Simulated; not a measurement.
## CuNiO2 under changes of volume

One of the cells (9.840 Å³/atom); the others are scaled copies at fixed shape and fractional positions:

```xyz
4
Lattice="2.7464 -1.4324 0.0000 2.7464 1.4324 0.0000 -2.7249 0.0000 5.0028" Properties=species:S:1:pos:R:3 pbc="T T T"
Cu    0.0000    0.0000    0.0000
Ni   -1.3624    0.0000    2.5014
O     0.3641    0.0000    3.6585
O     2.4038    0.0000    1.3443
```

The cell comes from a database or a generator and needn't be the stable form of this composition.

```yaml
Program: an electronic-structure code
Functional: r2SCAN
Potentials_or_basis: built-in PAW
Cutoff: "500 eV (not typed: the program's choice for these potentials)"
k_mesh: 11 × 11 × 6
Occupations: fermi-dirac, width 0.05 eV
Spin: collinear spin, ferromagnetic start
Starting_moments: "[0.6, 1.0, 0.0, 0.0] μB"
```

```csv
volume (Å³/atom),energy over the lowest point (meV/atom),pressure (GPa),gap on the mesh (eV),largest force (eV/Å)
9.250,3.47,5.1,0.46,0.070
9.446,0.00,0.6,0.45,0.080
9.643,?,?,?,?
9.840,8.34,-7.1,0.44,0.136
10.037,19.05,-10.3,0.44,0.166
10.234,33.52,-13.2,0.43,0.195
10.430,51.32,-15.7,0.43,0.221
```

Q: What does the run at 9.643 Å³/atom give?

A: Energy over the lowest point 1.81 meV/atom; pressure -3.5 GPa; gap on the mesh 0.45 eV; largest force 0.106 eV/Å.

Worked out: A Birch-Murnaghan fit of order 3 (a polynomial in V^(-2/3)) to the other rows has its minimum at 9.47 Å³/atom with B0 = V·E''(V) = 203 GPa and B' = 4.4 at fixed shape and positions, which overstates the stiffness. It gives 1.81 meV/atom at 9.643 Å³/atom, against the run's 1.81, and -dE/dV = -3.4 GPa, against -3.5. A straight line through the other rows of the gap, of slope -0.245 eV per unit of ln V, gives 0.45 eV, against the run's 0.45.

Energies are extrapolated to zero smearing.

Caveats: the magnetic or orbital state may not be the lowest; odd divisions of the mesh miss points on the zone boundary, where band edges often lie, so the gap on the mesh can be too wide; the PAW data sets come from PBE, with cores solved anew for the run's functional, which leaves a small shift of forces and pressure; the starting moments weren't kept.

A mesh can miss the band edges.

Timing: 7 timed runs behind this (r2SCAN single point; inputs of 4 atoms) needed 63 to 82 s of wall time each (median 73 s), on 2 threads of Arm Neoverse V1. Launch command: `dft run input.yaml --threads 2 --pin off --max-ram 5632MiB --backend cpu --events-out ev --progress --plain --runs-dir out`. The hosts were shared, and the program was a development build.
